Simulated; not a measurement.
The system is HfO2.

```
Hf O
1.0
     5.08032    0.00000    0.00000
     0.00000    5.16487    0.00000
     0.00000    0.00000    4.89088
Hf O
4 8
Direct
  0.22259 0.78180 0.27207
  0.72259 0.71820 0.72793
  0.77741 0.21820 0.27207
  0.27741 0.28180 0.72793
  0.18682 0.16365 0.10453
  0.68682 0.33635 0.89547
  0.81318 0.83635 0.10453
  0.31318 0.66365 0.89547
  0.00000 0.50000 0.48905
  0.50000 0.00000 0.51095
  0.00000 0.00000 0.57562
  0.50000 0.50000 0.42438
```

The cell comes from a database or a generator and needn't be the stable form of this composition.

Base run:

* Program: an electronic-structure code
* Functional: LDA
* Potentials or basis: built-in PAW
* Cutoff: 420 eV
* Density cutoff: 1680 eV
* k mesh: 4 × 4 × 5
* Occupations: fermi-dirac, width 0.05 eV
* Spin: no spin polarisation

Its results: band gap on the k mesh 3.76 eV, direct; pressure -5.3 GPa; largest force 0.090 eV/Å.

Question: After a change of settings the same cell gave: band gap on the k mesh 3.84 eV, direct; pressure 1.6 GPa; largest force 0.112 eV/Å. Which change was it?
A. k mesh from 4 × 4 × 5 to 5 × 5 × 6
B. functional from LDA to BLYP
C. functional from LDA to PBEsol
D. functional from LDA to BLYP; k mesh from 4 × 4 × 5 to 5 × 5 × 6

Answer: C.

PBEsol binds less tightly than LDA, so the same cell stands under more pressure.

Caveats: the k mesh misses the band edges, so the gap on the mesh is wider than the one along the path; spin-orbit coupling is left out, which moves the levels of the heavy elements; the PAW data sets come from PBE, with cores solved anew for the run's functional, which leaves a small shift of forces and pressure.

Not every run made on this cell is shown here.

Timing: 9 timed runs behind this (inputs of 12 atoms) took 5.9 s to 9.2 min of wall time each (median 59 s), on 2 to 4 threads of various AMD EPYC, Arm Neoverse and Intel Xeon processors, plus one NVIDIA H100 GPU for one of the runs. Among them: PBEsol band structure (2 runs), 21 to 59 s each on 4 threads; LDA band structure with spin-orbit coupling, 9.2 min on 4 threads. Each time covers all that its run computed. The hosts were shared with other jobs. The program was a development build.
